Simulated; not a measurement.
**C₈H₁₆O₂: single points with varied inputs**

How do the results and run time of C₈H₁₆O₂ respond when the settings are drawn wide?

Program: an electronic-structure code, Gaussian basis. Level of theory: the settings change from run to run. These are calculated values, not measurements.

### 1 The geometry

The geometry comes from an earlier relaxation with PBE0-D4 in a triple-zeta def2 set; it is a stationary point, not always the lowest conformer.

SMILES `COC1(OC)CCCCC1`, 26 atoms, charge 0, spin multiplicity 1.

Atoms are counted from 1 here; the program's logs count them from 0.

Bond lengths: C1–O2 1.408 Å, C1–H11 1.094 Å, C1–H12 1.090 Å, C1–H13 1.096 Å, O2–C3 1.408 Å, C3–O4 1.412 Å, C3–C6 1.523 Å, C3–C10 1.523 Å, O4–C5 1.407 Å, C5–H14 1.090 Å, C5–H15 1.094 Å, C5–H16 1.096 Å, C6–C7 1.520 Å, C6–H17 1.094 Å, C6–H18 1.092 Å, C7–C8 1.522 Å, C7–H19 1.094 Å, C7–H20 1.096 Å and more. Angles: O2–C1–H11 111.7°, O2–C1–H12 106.6°, O2–C1–H13 112.0°, H11–C1–H12 109.0°, H11–C1–H13 108.9°, H12–C1–H13 108.5°, C1–O2–C3 116.1°, O2–C3–O4 110.7°, O2–C3–C6 105.1°, O2–C3–C10 112.9°, O4–C3–C6 112.8°, O4–C3–C10 105.0°, C6–C3–C10 110.6°, C3–O4–C5 116.1°, O4–C5–H14 106.7°, O4–C5–H15 111.7°, O4–C5–H16 112.0°, H14–C5–H15 109.0° and more.

### 2 B97M-V/6-31G*

This run has atoms shaken by 0.15 Å, high accuracy.

in.yaml reads:

```yaml
crystal:
  periodic: [false, false, false]
  atoms:
    - {symbol: C, position_ang: [1.045331, -2.514583, -0.911908]}
    - {symbol: O, position_ang: [0.506821, -1.727717, 0.248915]}
    - {symbol: C, position_ang: [0.407731, -0.757752, -0.038489]}
    - {symbol: O, position_ang: [-0.701600, -0.394612, -1.221158]}
    - {symbol: C, position_ang: [-1.975145, -0.592349, -1.126033]}
    - {symbol: C, position_ang: [-0.691635, -0.164238, 1.069525]}
    - {symbol: C, position_ang: [-0.894146, 1.437805, 1.365085]}
    - {symbol: C, position_ang: [0.548787, 2.203632, 1.106369]}
    - {symbol: C, position_ang: [1.264354, 1.816645, -0.177799]}
    - {symbol: C, position_ang: [1.250411, 0.063582, -0.130513]}
    - {symbol: H, position_ang: [0.551530, -2.220801, -1.808742]}
    - {symbol: H, position_ang: [0.782929, -3.455263, -0.746233]}
    - {symbol: H, position_ang: [2.001131, -2.708766, -0.799019]}
    - {symbol: H, position_ang: [-2.587300, -0.824882, -2.222806]}
    - {symbol: H, position_ang: [-2.022903, -1.895882, -0.818458]}
    - {symbol: H, position_ang: [-2.653274, -0.268654, -0.527451]}
    - {symbol: H, position_ang: [0.073428, -0.528141, 1.865171]}
    - {symbol: H, position_ang: [-1.778109, -0.769688, 1.640189]}
    - {symbol: H, position_ang: [-1.287122, 1.865112, 2.321924]}
    - {symbol: H, position_ang: [-1.691518, 1.587901, 0.393408]}
    - {symbol: H, position_ang: [0.347418, 3.254642, 1.177072]}
    - {symbol: H, position_ang: [1.300777, 1.749846, 1.998733]}
    - {symbol: H, position_ang: [0.575108, 1.939258, -0.854327]}
    - {symbol: H, position_ang: [2.166237, 2.514764, -0.133858]}
    - {symbol: H, position_ang: [2.132741, -0.076369, 0.641513]}
    - {symbol: H, position_ang: [1.688397, 0.030303, -1.105484]}
basis:
  gaussian: {orbitals: "6-31G*"}
hamiltonian: {xc: {name: B97M-V}}
accuracy: high
output: {forces: true}
```

On the command line:

```
> dft run in.yaml --threads 4 --pin off --events-out ev --progress --plain --max-ram 63488MiB --backend cpu
```

Standard output, shortened:

```text
Functional definition: B97M-V
  name "B97M-V"
  cite "Mardirossian & Head-Gordon, J. Chem. Phys. 142, 074111 (2015) doi:10.1063/1.4907719"
  cite "Becke, J. Chem. Phys. 107, 8554 (1997) doi:10.1063/1.475007"
  cite "Vydrov & Van Voorhis, J. Chem. Phys. 133, 244103 (2010) doi:10.1063/1.3521275"
  # Of w^i u^j: cxij and so on, Table III.
[...]
  gx(w, u) = cx00 + cx01*u + cx02*u^2 + (cx10 + cx11*u)*w
  gss(w, u) = css00 + css02*u^2 + css10*w + (css32*w^3 + css42*w^4)*u^2
  gos(w, u) = cos00 + cos01*u + cos03*u^3 + cos10*w + cos32*w^3*u^2
[...]
      + integral(e_c_pw_mod_opposite_spin*gos(b97_w_opposite, b97_u_opposite)) + vv10(b, c)
4611 factors; integrals over basis functions are off by at most 1.1e-8 eV
[...]
mean field -12632.22438147 eV, -464.2256835897 hartree, gradient 4.0e-8 eV, S^2 0.000000; 0 other end points of the search recorded, 0 dependent functions left out
[...]
reference -12632.22438715 eV, -464.2256837985 hartree; 40, 40 occupied and 142, 142 virtual orbitals, 4611 factors
Total energy: -12632.22438715 eV, -464.2256837985 hartree
Atom 0 at     1.045331    -2.514583    -0.911908 Å, force    -2.775522     1.149607     0.237664 eV/Å
Atom 1 at     0.506821    -1.727717     0.248915 Å, force     4.398166   -41.825721     7.324597 eV/Å
Atom 2 at     0.407731    -0.757752    -0.038489 Å, force   -25.395766    28.005380    -4.446029 eV/Å
[...]
Atom 10 at     0.551530    -2.220801    -1.808742 Å, force     0.368803     0.862325    -0.530950 eV/Å
Atom 11 at     0.782929    -3.455263    -0.746233 Å, force    -2.514224    -4.165085     1.065840 eV/Å
Atom 12 at     2.001131    -2.708766    -0.799019 Å, force     5.465151     0.857968    -0.186125 eV/Å
Atom 13 at    -2.587300    -0.824882    -2.222806 Å, force     1.889871     1.301842     2.278381 eV/Å
Atom 14 at    -2.022903    -1.895882    -0.818458 Å, force    -0.726234     2.420143    -0.222812 eV/Å
Atom 15 at    -2.653274    -0.268654    -0.527451 Å, force    -3.740606     3.478304     4.469425 eV/Å
Atom 16 at     0.073428    -0.528141     1.865171 Å, force    -1.415594     0.889568     0.365510 eV/Å
Atom 17 at    -1.778109    -0.769688     1.640189 Å, force     3.132470     1.286137    -2.673725 eV/Å
Atom 18 at    -1.287122     1.865112     2.321924 Å, force    -0.080030    -1.182998    -0.746481 eV/Å
Atom 19 at    -1.691518     1.587901     0.393408 Å, force     1.973571     0.844607     2.745639 eV/Å
Atom 20 at     0.347418     3.254642     1.177072 Å, force     0.348247     0.765266     0.367951 eV/Å
Atom 21 at     1.300777     1.749846     1.998733 Å, force    -2.056791     1.758990    -1.723156 eV/Å
Atom 22 at     0.575108     1.939258    -0.854327 Å, force    -3.140263     1.482875    -4.812643 eV/Å
Atom 23 at     2.166237     2.514764    -0.133858 Å, force    -0.477586    -2.100577    -1.071982 eV/Å
Atom 24 at     2.132741    -0.076369     0.641513 Å, force    -1.652548    -0.360892    -1.502576 eV/Å
Atom 25 at     1.688397     0.030303    -1.105484 Å, force     1.209904    -0.757469    -1.049537 eV/Å
Dipole moment:     0.669631    -0.247743    -0.026503 e Å
```

Run time: 61 s. Hardware: 4 threads of AMD EPYC 7R13, shared host.

Largest force 42.689 eV/Å, dipole 3.43 D.

### 3 wB97X/cc-pVTZ-DK

Options: atoms shaken by 0.03 Å, a grid of angular degree 11.

in.yaml reads:

```yaml
crystal:
  periodic: [false, false, false]
  atoms:
    - {symbol: C, position_ang: [0.943808, -2.576136, -1.028099]}
    - {symbol: O, position_ang: [0.227937, -1.960575, 0.069860]}
    - {symbol: C, position_ang: [0.053513, -0.534904, -0.046636]}
    - {symbol: O, position_ang: [-0.710604, -0.198724, -1.176942]}
    - {symbol: C, position_ang: [-1.954694, -0.793589, -1.196815]}
    - {symbol: C, position_ang: [-0.625582, -0.131099, 1.314519]}
    - {symbol: C, position_ang: [-0.835544, 1.377697, 1.281111]}
    - {symbol: C, position_ang: [0.533453, 2.095249, 1.168829]}
    - {symbol: C, position_ang: [1.223314, 1.740310, -0.154252]}
    - {symbol: C, position_ang: [1.342521, 0.226266, -0.199127]}
    - {symbol: H, position_ang: [0.519870, -2.241180, -1.937484]}
    - {symbol: H, position_ang: [0.762080, -3.618879, -0.853625]}
    - {symbol: H, position_ang: [1.942271, -2.452099, -0.970874]}
    - {symbol: H, position_ang: [-2.348629, -0.652716, -2.277695]}
    - {symbol: H, position_ang: [-2.044387, -1.814386, -0.906752]}
    - {symbol: H, position_ang: [-2.685871, -0.154775, -0.595624]}
    - {symbol: H, position_ang: [0.005376, -0.492426, 2.064147]}
    - {symbol: H, position_ang: [-1.556806, -0.639240, 1.404725]}
    - {symbol: H, position_ang: [-1.393205, 1.694039, 2.213997]}
    - {symbol: H, position_ang: [-1.534391, 1.721718, 0.507619]}
    - {symbol: H, position_ang: [0.298249, 3.177073, 1.198416]}
    - {symbol: H, position_ang: [1.113147, 1.915867, 2.030968]}
    - {symbol: H, position_ang: [0.530771, 2.077403, -1.017722]}
    - {symbol: H, position_ang: [2.169047, 2.267595, -0.240251]}
    - {symbol: H, position_ang: [2.040524, -0.185116, 0.524048]}
    - {symbol: H, position_ang: [1.809249, 0.001680, -1.214757]}
basis:
  gaussian: {orbitals: cc-pVTZ-DK, final_grid: {core_spheres: 5, valence_spheres: 4, degree: 11}}
hamiltonian: {xc: {name: wB97X}}
output: {forces: true}
```

On the command line:

```
> dft run in.yaml --threads 4 --pin off --events-out ev --progress --plain --max-ram 63488MiB --backend cuda --devices 0, --max-vram 37GiB
```

Standard output, shortened:

```text
Functional definition: wB97X
  name "wB97X"
  cite "Chai & Head-Gordon, J. Chem. Phys. 128, 084106 (2008) doi:10.1063/1.2834918"
  cite "Becke, J. Chem. Phys. 107, 8554 (1997) doi:10.1063/1.475007"
[...]
  # The coefficients of nought are those of the uniform gas.
[...]
      + exact_x_lr(omega)
[...]
      + integral(e_c_pw_opposite_spin*poly(b97_u_opposite, 1, cos1, cos2, cos3, cos4))
2614 factors; their error is unknown
696 factors; integrals over basis functions are off by at most 6.7e-6 eV
[...]
mean field -12657.94654255 eV, -465.1709555743 hartree, gradient 2.3e-5 eV, S^2 0.000000; 0 other end points of the search recorded, 0 dependent functions left out
[...]
reference -12657.94652324 eV, -465.1709548647 hartree; 40, 40 occupied and 484, 484 virtual orbitals, 2614 factors
Total energy: -12657.94652324 eV, -465.1709548647 hartree
Relativity: scalar
[...]
Atom 16 at     0.005376    -0.492426     2.064147 Å, force     1.028478    -0.164165     1.475300 eV/Å
Atom 17 at    -1.556806    -0.639240     1.404725 Å, force    -0.748286    -0.533006    -0.019344 eV/Å
Atom 18 at    -1.393205     1.694039     2.213997 Å, force     0.905774    -0.259879    -0.754676 eV/Å
Atom 19 at    -1.534391     1.721718     0.507619 Å, force     0.495547    -0.466767    -0.322909 eV/Å
Atom 20 at     0.298249     3.177073     1.198416 Å, force     0.354478    -0.313789    -0.043840 eV/Å
Atom 21 at     1.113147     1.915867     2.030968 Å, force     0.951872    -0.573001     0.982782 eV/Å
Atom 22 at     0.530771     2.077403    -1.017722 Å, force     1.266840    -0.471671     1.300108 eV/Å
Atom 23 at     2.169047     2.267595    -0.240251 Å, force     0.203742    -0.230692    -0.108037 eV/Å
Atom 24 at     2.040524    -0.185116     0.524048 Å, force     0.117156     0.260655     0.321674 eV/Å
Atom 25 at     1.809249     0.001680    -1.214757 Å, force    -0.677576    -0.143741     1.178671 eV/Å
Dipole moment:     0.053042    -0.016404    -0.033298 e Å
```

Run time: 3.9 s. Hardware: 1 × H100 (card shared with other runs) with 4 threads of AMD EPYC 7R13, shared host.

Largest force 4.489 eV/Å, dipole 0.31 D.

### 4 CAM-B3LYP/6-31G*

Set apart from the defaults: the search for lower states set to light.

in.yaml reads:

```yaml
crystal:
  periodic: [false, false, false]
  atoms:
    - {symbol: C, position_ang: [0.934762, -2.549148, -0.984827]}
    - {symbol: O, position_ang: [0.248241, -1.925043, 0.074362]}
    - {symbol: C, position_ang: [0.062922, -0.534153, -0.042217]}
    - {symbol: O, position_ang: [-0.704235, -0.227556, -1.187531]}
    - {symbol: C, position_ang: [-2.009180, -0.752985, -1.217069]}
    - {symbol: C, position_ang: [-0.619191, -0.115187, 1.253085]}
    - {symbol: C, position_ang: [-0.836348, 1.387889, 1.318361]}
    - {symbol: C, position_ang: [0.478644, 2.135123, 1.148702]}
    - {symbol: C, position_ang: [1.171352, 1.731234, -0.144045]}
    - {symbol: C, position_ang: [1.370959, 0.223979, -0.228452]}
    - {symbol: H, position_ang: [0.558643, -2.222403, -1.959286]}
    - {symbol: H, position_ang: [0.763494, -3.620783, -0.879162]}
    - {symbol: H, position_ang: [2.013683, -2.363393, -0.939531]}
    - {symbol: H, position_ang: [-2.356733, -0.670720, -2.247378]}
    - {symbol: H, position_ang: [-2.028498, -1.805076, -0.916780]}
    - {symbol: H, position_ang: [-2.693633, -0.187833, -0.573736]}
    - {symbol: H, position_ang: [0.025805, -0.439898, 2.074748]}
    - {symbol: H, position_ang: [-1.556184, -0.666301, 1.361838]}
    - {symbol: H, position_ang: [-1.307745, 1.652016, 2.269227]}
    - {symbol: H, position_ang: [-1.529493, 1.693602, 0.526743]}
    - {symbol: H, position_ang: [0.307847, 3.215514, 1.164807]}
    - {symbol: H, position_ang: [1.133420, 1.908253, 1.999838]}
    - {symbol: H, position_ang: [0.566616, 2.054710, -0.996793]}
    - {symbol: H, position_ang: [2.138821, 2.234202, -0.231961]}
    - {symbol: H, position_ang: [2.061254, -0.113148, 0.551877]}
    - {symbol: H, position_ang: [1.804767, -0.042924, -1.194812]}
basis:
  gaussian: {orbitals: "6-31G*"}
hamiltonian: {xc: {name: CAM-B3LYP}}
scf: {lower_state_search: light}
```

On the command line:

```
> dft run in.yaml --threads 4 --pin off --events-out ev --progress --plain --max-ram 63488MiB --backend cpu
```

Standard output, shortened:

```text
Functional definition: CAM-B3LYP
  name "CAM-B3LYP"
  cite "Yanai, Tew & Handy, Chem. Phys. Lett. 393, 51 (2004) doi:10.1016/j.cplett.2004.06.011"
  cite "Iikura, Tsuneda, Yanai & Hirao, J. Chem. Phys. 115, 3540 (2001) doi:10.1063/1.1383587"
  cite "Becke, Phys. Rev. A 38, 3098 (1988) doi:10.1103/PhysRevA.38.3098"
  cite "Lee, Yang & Parr, Phys. Rev. B 37, 785 (1988) doi:10.1103/PhysRevB.37.785"
  cite "Vosko, Wilk & Nusair, Can. J. Phys. 58, 1200 (1980) doi:10.1139/p80-159"
[...]
  # Exact exchange under (alpha + beta erf(omega r))/r, Becke's under what is left of 1/r.
[...]
2310 factors; their error is unknown
644 factors; integrals over basis functions are off by at most 5.3e-6 eV
[...]
mean field -12644.76551617 eV, -464.6865617892 hartree, gradient 5.0e-5 eV, S^2 0.000000; 0 other end points of the search recorded, 0 dependent functions left out
reference -12644.76564427 eV, -464.6865664970 hartree; 40, 40 occupied and 142, 142 virtual orbitals, 2310 factors
Total energy: -12644.76564427 eV, -464.6865664970 hartree
```

It took 3.6 s on 4 threads of AMD EPYC 7R13, shared host.

### 5 B3LYP5/def2-SVPD

Set apart from the defaults: coordinates scaled by 1.25, density fitting with def2-universal-jkfit, the search for lower states set to light.

in.yaml reads:

```yaml
crystal:
  periodic: [false, false, false]
  atoms:
    - {symbol: C, position_ang: [1.168452, -3.186435, -1.231034]}
    - {symbol: O, position_ang: [0.310301, -2.406304, 0.092953]}
    - {symbol: C, position_ang: [0.078653, -0.667692, -0.052771]}
    - {symbol: O, position_ang: [-0.880293, -0.284445, -1.484414]}
    - {symbol: C, position_ang: [-2.511475, -0.941231, -1.521336]}
    - {symbol: C, position_ang: [-0.773988, -0.143983, 1.566356]}
    - {symbol: C, position_ang: [-1.045435, 1.734862, 1.647952]}
    - {symbol: C, position_ang: [0.598306, 2.668903, 1.435878]}
    - {symbol: C, position_ang: [1.464190, 2.164042, -0.180056]}
    - {symbol: C, position_ang: [1.713699, 0.279974, -0.285566]}
    - {symbol: H, position_ang: [0.698303, -2.778004, -2.449107]}
    - {symbol: H, position_ang: [0.954367, -4.525979, -1.098953]}
    - {symbol: H, position_ang: [2.517104, -2.954241, -1.174413]}
    - {symbol: H, position_ang: [-2.945916, -0.838400, -2.809222]}
    - {symbol: H, position_ang: [-2.535623, -2.256345, -1.145975]}
    - {symbol: H, position_ang: [-3.367042, -0.234791, -0.717171]}
    - {symbol: H, position_ang: [0.032257, -0.549873, 2.593435]}
    - {symbol: H, position_ang: [-1.945231, -0.832876, 1.702297]}
    - {symbol: H, position_ang: [-1.634681, 2.065020, 2.836534]}
    - {symbol: H, position_ang: [-1.911866, 2.117003, 0.658429]}
    - {symbol: H, position_ang: [0.384808, 4.019392, 1.456009]}
    - {symbol: H, position_ang: [1.416776, 2.385316, 2.499798]}
    - {symbol: H, position_ang: [0.708270, 2.568388, -1.245991]}
    - {symbol: H, position_ang: [2.673527, 2.792752, -0.289951]}
    - {symbol: H, position_ang: [2.576567, -0.141435, 0.689847]}
    - {symbol: H, position_ang: [2.255959, -0.053655, -1.493515]}
basis:
  gaussian: {orbitals: def2-SVPD, fitting: {mean_field: def2-universal-jkfit}}
hamiltonian: {xc: {name: B3LYP5}}
scf: {lower_state_search: light}
```

On the command line:

```
> dft run in.yaml --threads 4 --pin off --events-out ev --progress --plain --max-ram 63488MiB --backend cuda --devices 0, --max-vram 37GiB
```

Standard output, shortened:

```text
Functional definition: B3LYP5
  name "B3LYP5"
  cite "Stephens, Devlin, Chabalowski & Frisch, J. Phys. Chem. 98, 11623 (1994) doi:10.1021/j100096a001"
  cite "Becke, Phys. Rev. A 38, 3098 (1988) doi:10.1103/PhysRevA.38.3098"
  cite "Lee, Yang & Parr, Phys. Rev. B 37, 785 (1988) doi:10.1103/PhysRevB.37.785"
  cite "Vosko, Wilk & Nusair, Can. J. Phys. 58, 1200 (1980) doi:10.1139/p80-159"
[...]
1042 factors; integrals over basis functions are off by at most 3.8e-1 eV
[...]
mean field -12611.11078350 eV, -463.4497731756 hartree, gradient 7.5e-5 eV, S^2 0.000000; 0 other end points of the search recorded, 0 dependent functions left out
reference -12611.11125263 eV, -463.4497904159 hartree; 40, 40 occupied and 294, 294 virtual orbitals, 1042 factors
Total energy: -12611.11125263 eV, -463.4497904159 hartree
```

Run time: 1.5 s. Hardware: 1 × H100 (card shared with other runs) with 4 threads of AMD EPYC 7R13, shared host.

### 6 PBEsol/6-31G

Set apart from the defaults: density fitting with cc-pVTZ-jkfit, D4 dispersion.

in.yaml reads:

```yaml
crystal:
  periodic: [false, false, false]
  atoms:
    - {symbol: C, position_ang: [0.934762, -2.549148, -0.984827]}
    - {symbol: O, position_ang: [0.248241, -1.925043, 0.074362]}
    - {symbol: C, position_ang: [0.062922, -0.534153, -0.042217]}
    - {symbol: O, position_ang: [-0.704235, -0.227556, -1.187531]}
    - {symbol: C, position_ang: [-2.009180, -0.752985, -1.217069]}
    - {symbol: C, position_ang: [-0.619191, -0.115187, 1.253085]}
    - {symbol: C, position_ang: [-0.836348, 1.387889, 1.318361]}
    - {symbol: C, position_ang: [0.478644, 2.135123, 1.148702]}
    - {symbol: C, position_ang: [1.171352, 1.731234, -0.144045]}
    - {symbol: C, position_ang: [1.370959, 0.223979, -0.228452]}
    - {symbol: H, position_ang: [0.558643, -2.222403, -1.959286]}
    - {symbol: H, position_ang: [0.763494, -3.620783, -0.879162]}
    - {symbol: H, position_ang: [2.013683, -2.363393, -0.939531]}
    - {symbol: H, position_ang: [-2.356733, -0.670720, -2.247378]}
    - {symbol: H, position_ang: [-2.028498, -1.805076, -0.916780]}
    - {symbol: H, position_ang: [-2.693633, -0.187833, -0.573736]}
    - {symbol: H, position_ang: [0.025805, -0.439898, 2.074748]}
    - {symbol: H, position_ang: [-1.556184, -0.666301, 1.361838]}
    - {symbol: H, position_ang: [-1.307745, 1.652016, 2.269227]}
    - {symbol: H, position_ang: [-1.529493, 1.693602, 0.526743]}
    - {symbol: H, position_ang: [0.307847, 3.215514, 1.164807]}
    - {symbol: H, position_ang: [1.133420, 1.908253, 1.999838]}
    - {symbol: H, position_ang: [0.566616, 2.054710, -0.996793]}
    - {symbol: H, position_ang: [2.138821, 2.234202, -0.231961]}
    - {symbol: H, position_ang: [2.061254, -0.113148, 0.551877]}
    - {symbol: H, position_ang: [1.804767, -0.042924, -1.194812]}
basis:
  gaussian: {orbitals: 6-31G, fitting: {mean_field: cc-pVTZ-jkfit}}
hamiltonian: {xc: {name: PBEsol}, dispersion: d4}
output: {forces: true}
```

On the command line:

```
> dft run in.yaml --threads 4 --pin off --events-out ev --progress --plain --max-ram 63488MiB --backend cpu
```

Standard output, shortened:

```text
Functional definition: PBEsol
  name "PBEsol"
  cite "Perdew et al., Phys. Rev. Lett. 100, 136406 (2008) doi:10.1103/PhysRevLett.100.136406"
  cite "Perdew, Burke & Ernzerhof, Phys. Rev. Lett. 77, 3865 (1996) doi:10.1103/PhysRevLett.77.3865"
  parent pbesol
[...]
1270 factors; integrals over basis functions are off by at most 1.3e-3 eV
[...]
mean field -12580.60235935 eV, -462.3286092676 hartree, gradient 6.8e-5 eV, S^2 0.000000; 0 other end points of the search recorded, 0 dependent functions left out
[...]
reference -12580.60238915 eV, -462.3286103627 hartree; 40, 40 occupied and 82, 82 virtual orbitals, 1270 factors
Total energy: -12580.86076034 eV, -462.3381053288 hartree
Atom 0 at     0.934762    -2.549148    -0.984827 Å, force     0.484578    -0.514761    -0.640482 eV/Å
Atom 1 at     0.248241    -1.925043     0.074362 Å, force    -0.567859    -0.702450     1.173375 eV/Å
[...]
Atom 16 at     0.025805    -0.439898     2.074748 Å, force     0.286617    -0.154852     0.358293 eV/Å
Atom 17 at    -1.556184    -0.666301     1.361838 Å, force    -0.430735    -0.275342     0.046297 eV/Å
Atom 18 at    -1.307745     1.652016     2.269227 Å, force    -0.219222     0.118424     0.420863 eV/Å
Atom 19 at    -1.529493     1.693602     0.526743 Å, force    -0.311263     0.123748    -0.394668 eV/Å
Atom 20 at     0.307847     3.215514     1.164807 Å, force    -0.072121     0.483463     0.011610 eV/Å
Atom 21 at     1.133420     1.908253     1.999838 Å, force     0.295080    -0.112943     0.385624 eV/Å
Atom 22 at     0.566616     2.054710    -0.996793 Å, force    -0.297089     0.101017    -0.391897 eV/Å
Atom 23 at     2.138821     2.234202    -0.231961 Å, force     0.434317     0.233805    -0.041386 eV/Å
Atom 24 at     2.061254    -0.113148     0.551877 Å, force     0.287259    -0.162458     0.365105 eV/Å
Atom 25 at     1.804767    -0.042924    -1.194812 Å, force     0.184477    -0.131172    -0.456971 eV/Å
Dipole moment:    -0.030369    -0.007286    -0.051626 e Å
```

Wall time 1.8 s (4 threads of AMD EPYC 7R13, shared host).

Largest force 1.506 eV/Å, dipole 0.29 D.

(Part 1 of 2 ends here.)
